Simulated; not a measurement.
# LiH: single points about a listed cell

Aim: see how energy, forces, stress and gap of LiH answer to moves of single atoms, random distortions, swapped elements, distortions that keep the symmetry. Nothing is relaxed unless a step says so.

Method: DFT PBE, scalar-relativistic, plane waves, PAW.

2 further runs of the same task are left out: 1 that didn't finish, 1 set aside as unsound or not needed.

## Step 1: The system as given

Symmetry: Fm-3m, No. 225, cubic system. Conventional cell: a = 4.065 Å, b = 4.065 Å, c = 4.065 Å, α = 90.00°, β = 90.00°, γ = 90.00°. Li (site symmetry m-3m) has 6 H at 2.03 Å as nearest neighbours. H (site symmetry m-3m) has 6 Li at 2.03 Å as nearest neighbours.

Structure file:

```cif
data_structure
_symmetry_space_group_name_H-M 'P 1'
_symmetry_Int_Tables_number 1
_cell_length_a 2.8744
_cell_length_b 2.8744
_cell_length_c 2.8744
_cell_angle_alpha 60.000
_cell_angle_beta 60.000
_cell_angle_gamma 60.000
_cell_volume 16.79
loop_
_atom_site_label
_atom_site_type_symbol
_atom_site_fract_x
_atom_site_fract_y
_atom_site_fract_z
_atom_site_occupancy
Li1 Li 0.00000 0.00000 0.00000 1
H1 H 0.50000 0.50000 0.50000 1
```

The structure comes from the Crystallography Open Database.

## Step 2: A random distortion, cell strained

Against the listed cell: strain xx, yy, zz, yz, xz, xy = -3.4, -3.8, -3.4, +0.5, -0.3, -0.1 %; atoms moved by 0.03 Å root mean square, at most 0.03 Å.

input.yaml reads:

```yaml
crystal:
  lattice:
    - [-0.0099186, 1.96473645, 1.974309525]
    - [1.95546825, 0.007337325, 1.9570536]
    - [1.9597365, 1.951748775, 0.003069075]
  atoms:
    - { symbol: Li, position: [0.0055621156, 0.0074858549, -0.0017392374] }
    - { symbol: H, position: [0.4944378844, 0.4925141451, 0.5017392374] }
basis:
  ecutwfc: 420
kpoints:
  mp_grid: { grid: [10, 10, 10] }
hamiltonian:
  xc: pbe
scf:
  occupations: { method: gaussian, width: 0.02 }
output:
  forces: true
  stress: true
  eigenvalues: true
  write_density: true
  write_potential: true
  elf: true
  volumetric_format: npy
```

On the command line:

```
> dft run input.yaml --threads 1 --pin off --max-ram 1331MiB --backend cpu --events-out ev --progress --plain --runs-dir out
```

The program printed, cut to the lines that bear on the results:

```text
Warning: RAYON_NUM_THREADS=1 ignored (pool sized by the plan → 1); use --threads N
[...]
Pseudopotentials: kind: paw
Pseudopotential: Li, paw, valence charge 3, recommended cutoff 420 eV (normal), Li.paw
Pseudopotential: H, paw, valence charge 1, recommended cutoff 420 eV (normal), H.paw
Functional definition: PBE
[...]
Crystal: 2 atoms, lattice volume = 15.068 Å³
Basis set: ecut = 420 eV, 291 PW (Γ), exchange–correlation on 40×40×40 points (8 copies of the dense FFT grid, shifted against one another)
Bands: 6, of which v1, the nominal top of the filled ones, is band 2 counted from 1 (1 counted from 0)
Symmetry: 1 space group operations
Space group: P1 (ITA 1), of the structure as read, at distance tolerance 2.5e-5 Å
k-points: 504 of 1000 (time reversal used)
[...]
SCF iter   1: F=—  HF=-221.380962 eV  |F-HF|=—  |Δ(HF+E_count)|=         —  Δρ=1.02e-3  dr2=7.13e-5  ethr=1.77e-3  ⟨swp⟩=5.5  Hψ=24732  notcnv=0
[...]
SCF iter   6: F=-221.381031 eV  HF=-221.381031 eV  |F-HF|=4.26e-13  |Δ(HF+E_count)|=  4.75e-11  Δρ=5.55e-8  dr2=2.57e-13  ethr=1.00e-12  ⟨swp⟩=3.0  Hψ=9695  notcnv=0
[...]
SCF converged after 6 iterations
Free energy (F): -221.381031 eV
[...]
E sigma→0 (E₀):  -221.381031 eV
Fermi energy:    2.574170 eV
[...]
--- Forces (eV/Å), atoms counted from 1 ---
  atom   1  Li    -0.02965557    -0.02173676    -0.06897819
  atom   2  H      0.02965557     0.02173676     0.06897823
[...]
--- Stress (GPa, compression-positive) ---
        2.533573       0.152896       0.356001
        0.152896       2.867816      -0.556638
        0.356001      -0.556638       2.704341
  P = ⅓ Tr σ = 2.7019 GPa (27.019 kbar)
--- Band table (eV; the first three rows and the last of 504) ---
  k-point 0: bands = ["-43.1104", "-4.5910", "17.9621", "19.4894", "19.7384", "19.9156"]
[...]
```

Run time: 31 s. Hardware: 1 thread of an x86-64 CPU, shared host; peak memory 0.37 GiB.

Density in a lattice plane of the grid's cell (edges 2.79 and 2.77 Å, at 0.007 of the third edge), which holds Li.

Ten even steps from ' ' (0.07 e/Å³) to '@' (9.22 e/Å³):
```
%%##**==::                                ::--**
++++++==::..                                ::--
::----::..                                    ..
  ......                                        
                                                
                                                
                                                
                                                
                                                
                                                
                                                
                                                
                                                
                                                
                                                
                                          ......
::..                                    ..::----
++--::..                                ::--++++
%%**==::..                              ::==**##
@@%%**==::                              ..--**%%
```
Columns run along the first of these edges and rows up along the second, over one cell in 24 and 20 even steps from the bottom left corner. Atoms in the plane (fractional): Li at (0.01, 1.00).

ELF in the same plane.

Ten even steps from ' ' (0.01) to '@' (0.99):
```
@@@@@@@@##==..        ........          --**%%@@
@@@@@@@@##==::        ............      ..--**%%
##%%%%%%**==::        ..::::::::....        ::++
--==++++==::..        ..::::----::::..        ..
  ..::::..            ..::----------::..        
                      ..::----====----::..      
                      ..::----======----::..    
                    ......::------==----::......
....              ........::::::------::::......
..............................::::::::::::......
..........::::::::..............................
    ......::::::::::::........                  
      ....::::----::::......                    
        ....::::::::::::....                    
          ....::::::::::....            ........
--..        ......::::::....          ..--======
##++--..        ............        ..--**%%%%%%
@@%%**--..        ..........        ..--##@@@@@@
@@@@@@**--..        ........        ..--**@@@@@@
@@@@@@@@**::          ........        ..++%%@@@@
```
Columns run along the first of these edges and rows up along the second, over one cell in 24 and 20 even steps from the bottom left corner. Atoms in the plane (fractional): Li at (0.01, 1.00).

Both are smooth fields of the valence electrons: close to the nuclei they are not physical.

Maxima of ELF outside the ion cores: 1.00 at H.

## Step 3: Substitution of an element, cell strained: Li → Cs, first probe

What differs from the listed cell: Cs takes all sites of Li, and lengths are scaled by 1.438 as a first guess of the size; strain xx, yy, zz, yz, xz, xy = -0.8, -0.8, -0.8, +0.0, +0.0, +0.0 %.

input.yaml reads:

```yaml
crystal:
  lattice:
    - [0.0, 2.9001647394, 2.9001647394]
    - [2.9001647394, 0.0, 2.9001647394]
    - [2.9001647394, 2.9001647394, 0.0]
  atoms:
    - { symbol: Cs, position: [0.0, 0.0, 0.0] }
    - { symbol: H, position: [0.5, 0.5, 0.5] }
basis:
  ecutwfc: 420
kpoints:
  mp_grid: { grid: [6, 6, 6] }
hamiltonian:
  xc: pbe
scf:
  occupations: { method: gaussian, width: 0.1 }
output:
  forces: true
  stress: true
  eigenvalues: true
```

On the command line:

```
> dft run input.yaml --threads 1 --pin off --max-ram 1331MiB --backend cpu --events-out ev --progress --plain --runs-dir out
```

The program printed, cut to the lines that bear on the results:

```text
Warning: RAYON_NUM_THREADS=1 ignored (pool sized by the plan → 1); use --threads N
[...]
[... 1 set-up line as earlier in the session ...]
Pseudopotential: Cs, paw, valence charge 9, recommended cutoff 420 eV (normal), Cs.paw
[... 2 set-up lines as earlier in the session ...]
[...]
Crystal: 2 atoms, lattice volume = 48.786 Å³
Basis set: ecut = 420 eV, 941 PW (Γ), exchange–correlation on 60×60×60 points (8 copies of the dense FFT grid, shifted against one another)
Bands: 9, of which v1, the nominal top of the filled ones, is band 5 counted from 1 (4 counted from 0)
Symmetry: 48 space group operations
Space group: Fm-3m (ITA 225), of the structure as read, at distance tolerance 3.7e-5 Å
k-points: 16 of 216
[...]
SCF iter   1: F=—  HF=-5686.738617 eV  |F-HF|=—  |Δ(HF+E_count)|=         —  Δρ=8.14e-4  dr2=4.35e-4  ethr=1.77e-3  ⟨swp⟩=5.6  Hψ=1122  notcnv=0
[...]
SCF iter   6: F=-5686.738831 eV  HF=-5686.738831 eV  |F-HF|=2.61e-10  |Δ(HF+E_count)|=   2.89e-9  Δρ=1.41e-6  dr2=1.32e-9  ethr=2.86e-10  ⟨swp⟩=2.9  Hψ=554  notcnv=0
[...]
SCF converged after 6 iterations
Free energy (F): -5686.738831 eV
[...]
E sigma→0 (E₀):  -5686.738831 eV
Fermi energy:    6.876026 eV
[...]
--- Forces (eV/Å), atoms counted from 1 ---
  atom   1  Cs    -0.00000000     0.00000000    -0.00000000
  atom   2  H      0.00000000    -0.00000000    -0.00000000
[...]
--- Stress (GPa, compression-positive) ---
        5.011782      -0.000000       0.000000
       -0.000000       5.011782      -0.000000
       -0.000000       0.000000       5.011782
  P = ⅓ Tr σ = 5.0118 GPa (50.118 kbar)
--- Band table (eV; the first three rows and the last of 16) ---
  k-point 0: bands = ["-15.7975", "-1.8182", "-1.8182", "-1.8182", "3.6254", "11.0440", "11.0440", "11.0440", "12.8897"]
[...]
```

Wall time 5 s (1 thread of an x86-64 CPU, shared host); peak memory 0.31 GiB.

## Step 4: One element swapped, cell strained: Li → Cs

input.yaml, as its differences from that of step 3:

```diff
@@ -11,3 +11,3 @@
 kpoints:
-  mp_grid: { grid: [6, 6, 6] }
+  mp_grid: { grid: [8, 8, 8] }
 hamiltonian:
@@ -15,3 +15,3 @@
 scf:
-  occupations: { method: gaussian, width: 0.1 }
+  occupations: { method: gaussian, width: 0.02 }
 output:
```

On the command line:

```
> dft run input.yaml --threads 1 --pin off --max-ram 1331MiB --backend cpu --events-out ev --progress --plain --runs-dir out
```

The program printed, cut to the lines that bear on the results:

```text
Warning: RAYON_NUM_THREADS=1 ignored (pool sized by the plan → 1); use --threads N
[...]
[... 4 set-up lines as earlier in the session ...]
[...]
Crystal: 2 atoms, lattice volume = 48.786 Å³
Basis set: ecut = 420 eV, 941 PW (Γ), exchange–correlation on 60×60×60 points (8 copies of the dense FFT grid, shifted against one another)
Bands: 9, of which v1, the nominal top of the filled ones, is band 5 counted from 1 (4 counted from 0)
[... 2 set-up lines as earlier in the session ...]
k-points: 29 of 512
[...]
SCF iter   1: F=—  HF=-5686.738691 eV  |F-HF|=—  |Δ(HF+E_count)|=         —  Δρ=8.44e-4  dr2=4.65e-4  ethr=1.77e-3  ⟨swp⟩=6.4  Hψ=2225  notcnv=0
[...]
SCF iter   6: F=-5686.738935 eV  HF=-5686.738935 eV  |F-HF|=1.04e-10  |Δ(HF+E_count)|=   3.58e-9  Δρ=1.20e-6  dr2=9.14e-10  ethr=2.71e-10  ⟨swp⟩=2.8  Hψ=940  notcnv=0
[...]
SCF converged after 6 iterations
Free energy (F): -5686.738935 eV
[...]
E sigma→0 (E₀):  -5686.738935 eV
Fermi energy:    6.875758 eV
[...]
--- Forces (eV/Å), atoms counted from 1 ---
  atom   1  Cs    -0.00000000    -0.00000000    -0.00000000
  atom   2  H      0.00000000    -0.00000000    -0.00000000
[...]
--- Stress (GPa, compression-positive) ---
        5.010755      -0.000000       0.000000
        0.000000       5.010755      -0.000000
        0.000000      -0.000000       5.010755
  P = ⅓ Tr σ = 5.0108 GPa (50.108 kbar)
--- Band table (eV; the first three rows and the last of 29) ---
  k-point 0: bands = ["-15.7975", "-1.8181", "-1.8181", "-1.8181", "3.6251", "11.0440", "11.0440", "11.0440", "12.8893"]
[...]
```

Wall time 5.8 s (1 thread of an x86-64 CPU, shared host); peak memory 0.31 GiB.

## Step 5: A distortion that keeps the symmetry

The change: strain xx, yy, zz, yz, xz, xy = +0.6, +0.6, +0.6, +0.0, +0.0, +0.0 %.

input.yaml reads:

```yaml
crystal:
  lattice:
    - [0.0, 2.044552725, 2.044552725]
    - [2.044552725, 0.0, 2.044552725]
    - [2.044552725, 2.044552725, 0.0]
  atoms:
    - { symbol: Li, position: [0.0, 0.0, 0.0] }
    - { symbol: H, position: [0.5, 0.5, 0.5] }
basis:
  ecutwfc: 420
kpoints:
  mp_grid: { grid: [10, 10, 10] }
hamiltonian:
  xc: pbe
scf:
  occupations: { method: gaussian, width: 0.02 }
output:
  forces: true
  stress: true
  eigenvalues: true
```

On the command line:

```
> dft run input.yaml --threads 1 --pin off --max-ram 1331MiB --backend cpu --events-out ev --progress --plain --runs-dir out
```

The program printed, cut to the lines that bear on the results:

```text
Warning: RAYON_NUM_THREADS=1 ignored (pool sized by the plan → 1); use --threads N
[...]
[... 4 set-up lines as earlier in the session ...]
[...]
Crystal: 2 atoms, lattice volume = 17.093 Å³
Basis set: ecut = 420 eV, 331 PW (Γ), exchange–correlation on 40×40×40 points (8 copies of the dense FFT grid, shifted against one another)
Bands: 6, of which v1, the nominal top of the filled ones, is band 2 counted from 1 (1 counted from 0)
[... 1 set-up line as earlier in the session ...]
Space group: Fm-3m (ITA 225), of the structure as read, at distance tolerance 2.6e-5 Å
k-points: 47 of 1000
[...]
SCF iter   1: F=—  HF=-221.385155 eV  |F-HF|=—  |Δ(HF+E_count)|=         —  Δρ=9.11e-4  dr2=7.11e-5  ethr=1.77e-3  ⟨swp⟩=5.3  Hψ=2305  notcnv=0
[...]
SCF iter   6: F=-221.385191 eV  HF=-221.385191 eV  |F-HF|=4.55e-13  |Δ(HF+E_count)|=  9.55e-11  Δρ=1.09e-7  dr2=2.11e-12  ethr=2.31e-12  ⟨swp⟩=1.0  Hψ=782  notcnv=0
[...]
SCF converged after 6 iterations
Free energy (F): -221.385191 eV
[...]
E sigma→0 (E₀):  -221.385191 eV
Fermi energy:    1.940319 eV
[...]
--- Forces (eV/Å), atoms counted from 1 ---
  atom   1  Li    -0.00000000     0.00000000     0.00000000
  atom   2  H      0.00000000    -0.00000000    -0.00000000
[...]
--- Stress (GPa, compression-positive) ---
       -1.998581      -0.000000       0.000000
       -0.000000      -1.998581      -0.000000
       -0.000000      -0.000000      -1.998581
  P = ⅓ Tr σ = -1.9986 GPa (-19.986 kbar)
--- Band table (eV; the first three rows and the last of 47) ---
  k-point 0: bands = ["-43.9042", "-4.7889", "15.7629", "17.7099", "17.7099", "17.7099"]
[...]
```

It took 3.4 s on 1 thread of an x86-64 CPU, shared host; peak memory 0.27 GiB.

## Step 6: One atom moved

What differs from the listed cell: atom 1 (Li) moved by 0.37 Å.

input.yaml reads:

```yaml
crystal:
  lattice:
    - [0.0, 2.0325, 2.0325]
    - [2.0325, 0.0, 2.0325]
    - [2.0325, 2.0325, 0.0]
  atoms:
    - { symbol: Li, position: [0.0975522755, 0.0162484625, 0.037399754] }
    - { symbol: H, position: [0.5, 0.5, 0.5] }
basis:
  ecutwfc: 420
kpoints:
  mp_grid: { grid: [10, 10, 10] }
hamiltonian:
  xc: pbe
scf:
  occupations: { method: gaussian, width: 0.02 }
output:
  forces: true
  stress: true
  eigenvalues: true
```

On the command line:

```
> dft run input.yaml --threads 1 --pin off --max-ram 1331MiB --backend cpu --events-out ev --progress --plain --runs-dir out
```

The program printed, cut to the lines that bear on the results:

```text
Warning: RAYON_NUM_THREADS=1 ignored (pool sized by the plan → 1); use --threads N
[...]
[... 4 set-up lines as earlier in the session ...]
[...]
Crystal: 2 atoms, lattice volume = 16.793 Å³
Basis set: ecut = 420 eV, 331 PW (Γ), exchange–correlation on 40×40×40 points (8 copies of the dense FFT grid, shifted against one another)
Bands: 6, of which v1, the nominal top of the filled ones, is band 2 counted from 1 (1 counted from 0)
[... 1 set-up line as earlier in the session ...]
Space group: P1 (ITA 1), of the structure as read, at distance tolerance 2.6e-5 Å
k-points: 504 of 1000 (time reversal used)
[...]
SCF iter   1: F=—  HF=-221.317688 eV  |F-HF|=—  |Δ(HF+E_count)|=         —  Δρ=1.47e-3  dr2=3.15e-4  ethr=1.77e-3  ⟨swp⟩=5.4  Hψ=24804  notcnv=0
[...]
SCF iter   6: F=-221.317649 eV  HF=-221.317649 eV  |F-HF|=1.99e-13  |Δ(HF+E_count)|=  8.02e-11  Δρ=6.91e-8  dr2=4.66e-13  ethr=3.65e-12  ⟨swp⟩=1.0  Hψ=8064  notcnv=0
[...]
SCF converged after 6 iterations
Free energy (F): -221.317649 eV
[...]
E sigma→0 (E₀):  -221.317649 eV
Fermi energy:    2.039127 eV
[...]
--- Forces (eV/Å), atoms counted from 1 ---
  atom   1  Li    -0.05399604    -0.33201129    -0.22039536
  atom   2  H      0.05399609     0.33201142     0.22039545
[...]
--- Stress (GPa, compression-positive) ---
       -2.091260      -0.244929      -0.158653
       -0.244928       2.584714      -0.724343
       -0.158654      -0.724342       0.908760
  P = ⅓ Tr σ = 0.4674 GPa (4.674 kbar)
--- Band table (eV; the first three rows and the last of 504) ---
  k-point 0: bands = ["-43.7438", "-4.7272", "14.6887", "17.8317", "18.1088", "20.0282"]
[...]
```

Run time: 21 s. Hardware: 1 thread of an x86-64 CPU, shared host; peak memory 0.38 GiB.

## Step 7: A single atom displaced

What differs from the listed cell: atom 1 (Li) moved by 0.38 Å.

input.yaml, as its differences from that of step 6:

```diff
@@ -6,3 +6,3 @@
   atoms:
-    - { symbol: Li, position: [0.0975522755, 0.0162484625, 0.037399754] }
+    - { symbol: Li, position: [-0.0922509225, 0.0922509225, 0.0922509225] }
     - { symbol: H, position: [0.5, 0.5, 0.5] }
```

On the command line:

```
> dft run input.yaml --threads 1 --pin off --max-ram 1331MiB --backend cpu --events-out ev --progress --plain --runs-dir out
```

The program printed, cut to the lines that bear on the results:

```text
Warning: RAYON_NUM_THREADS=1 ignored (pool sized by the plan → 1); use --threads N
[...]
[... 4 set-up lines as earlier in the session ...]
[...]
Crystal: 2 atoms, lattice volume = 16.793 Å³
Basis set: ecut = 420 eV, 331 PW (Γ), exchange–correlation on 40×40×40 points (8 copies of the dense FFT grid, shifted against one another)
Bands: 6, of which v1, the nominal top of the filled ones, is band 2 counted from 1 (1 counted from 0)
Symmetry: 8 space group operations
Space group: I4mm (ITA 107), of the structure as read, at distance tolerance 2.6e-5 Å
k-points: 102 of 1000 (time reversal used)
[...]
SCF iter   1: F=—  HF=-221.284274 eV  |F-HF|=—  |Δ(HF+E_count)|=         —  Δρ=1.09e-3  dr2=1.65e-4  ethr=1.77e-3  ⟨swp⟩=5.3  Hψ=5023  notcnv=0
[...]
SCF iter   6: F=-221.284277 eV  HF=-221.284277 eV  |F-HF|=8.24e-13  |Δ(HF+E_count)|=  2.86e-10  Δρ=1.01e-7  dr2=6.18e-13  ethr=3.24e-12  ⟨swp⟩=1.0  Hψ=1632  notcnv=0
[...]
SCF converged after 6 iterations
Free energy (F): -221.284277 eV
[...]
E sigma→0 (E₀):  -221.284277 eV
Fermi energy:    2.018865 eV
[...]
--- Forces (eV/Å), atoms counted from 1 ---
  atom   1  Li    -0.75324034     0.00000000     0.00000000
  atom   2  H      0.75324061    -0.00000000     0.00000000
[...]
--- Stress (GPa, compression-positive) ---
        8.352470      -0.000000       0.000000
       -0.000000      -2.852347       0.000000
        0.000000       0.000000      -2.852347
  P = ⅓ Tr σ = 0.8826 GPa (8.826 kbar)
--- Band table (eV; the first three rows and the last of 102) ---
  k-point 0: bands = ["-43.7503", "-4.7208", "14.3881", "18.1996", "18.1996", "20.0005"]
[...]
```

It took 6.1 s on 1 thread of an x86-64 CPU, shared host; peak memory 0.29 GiB.

## Step 8: Changing settings: dispersion d3bjatm, occupations.method tetrahedron_uncorrected, width left out

input.yaml, as its differences from that of step 7:

```diff
@@ -14,7 +14,8 @@
   xc: pbe
+  dispersion: d3bjatm
 scf:
-  occupations: { method: gaussian, width: 0.02 }
+  occupations: { method: tetrahedron_uncorrected }
 output:
   forces: true
+  eigenvalues: true
   stress: true
-  eigenvalues: true
```

On the command line:

```
> dft run input.yaml --threads 1 --pin off --max-ram 1331MiB --backend cpu --events-out ev --progress --plain --runs-dir out
```

The program printed, cut to the lines that bear on the results:

```text
Warning: RAYON_NUM_THREADS=1 ignored (pool sized by the plan → 1); use --threads N
[...]
[... 4 set-up lines as earlier in the session ...]
[...]
Crystal: 2 atoms, lattice volume = 16.793 Å³
Basis set: ecut = 420 eV, 331 PW (Γ), exchange–correlation on 40×40×40 points (8 copies of the dense FFT grid, shifted against one another)
Bands: 6, of which v1, the nominal top of the filled ones, is band 2 counted from 1 (1 counted from 0)
[... 2 set-up lines as earlier in the session ...]
k-points: 102 of 1000 (time reversal used)
[...]
SCF iter   1: F=—  HF=-221.582677 eV  |F-HF|=—  |Δ(HF+E_count)|=         —  Δρ=1.09e-3  dr2=1.65e-4  ethr=1.77e-3  ⟨swp⟩=5.4  Hψ=5035  notcnv=0
[...]
SCF iter   6: F=-221.582679 eV  HF=-221.582679 eV  |F-HF|=7.96e-13  |Δ(HF+E_count)|=  2.86e-10  Δρ=1.01e-7  dr2=6.19e-13  ethr=3.24e-12  ⟨swp⟩=1.0  Hψ=2042  notcnv=0
[...]
SCF converged after 6 iterations
Free energy (F): -221.582679 eV
[...]
E sigma→0 (E₀):  -221.582679 eV
Fermi energy:    0.483032 eV
[...]
--- Forces (eV/Å), atoms counted from 1 ---
  atom   1  Li    -0.75179087     0.00000000     0.00000000
  atom   2  H      0.75179114    -0.00000000     0.00000000
[...]
--- Stress (GPa, compression-positive) ---
        5.614555      -0.000000       0.000000
       -0.000000      -5.578588      -0.000000
        0.000000      -0.000000      -5.578588
  P = ⅓ Tr σ = -1.8475 GPa (-18.475 kbar)
--- Band table (eV; the first three rows and the last of 102) ---
  k-point 0: bands = ["-43.7503", "-4.7208", "14.3881", "18.1996", "18.1996", "20.0005"]
[...]
```

Run time: 7.6 s. Hardware: 1 thread of an x86-64 CPU, shared host; peak memory 0.28 GiB.

| run | ending | energy change | pressure (GPa) | gap (eV) | force (eV/Å) | cycles | time |
| --- | --- | --- | --- | --- | --- | --- | --- |
| step 7 | converged | 0 | 0.9 | 3.07 | 0.75 | 6 | 6.1 s |
| variant | converged | -149.2 meV/atom (σ→0) (offset of the dispersion model) | -1.8 | 3.07 | 0.75 | 6 | 7.6 s |

Changing the dispersion term and smearing moves the energy by -149.2 meV/atom (σ→0 values), and the pressure goes from 0.9 to -1.8 GPa.

## Step 9: Results

| step | case | energy (meV/atom) | pressure (GPa) | largest force (eV/Å) | gap on the mesh (eV) |
| --- | --- | --- | --- | --- | --- |
| 2 | a random distortion, cell strained | +0.0 | 2.7 | 0.08 | 2.90 |
| 4 | one element swapped, cell strained: Li → Cs | n/a | 5.0 | 0.00 | 1.87 |
| 5 | a distortion that keeps the symmetry | -2.1 | -2.0 | 0.00 | 3.03 |
| 6 | one atom moved | +31.7 | 0.5 | 0.40 | 3.24 |
| 7 | a single atom displaced | +48.4 | 0.9 | 0.75 | 3.07 |

Energies are counted from step 2, with the smearing taken to zero. Other atoms or functionals have another zero of energy (n/a). 

In words: Among the distorted cells of the listed formula and level the largest force, 0.75 eV/Å, comes in step 7, shared by 2 atoms. Among the distorted cells of the listed formula and level the gap runs from 2.90 eV to 3.24 eV.

The gaps are Kohn-Sham values of a semilocal functional, not quasiparticle or optical gaps. Such gaps usually fall short of the measured ones.
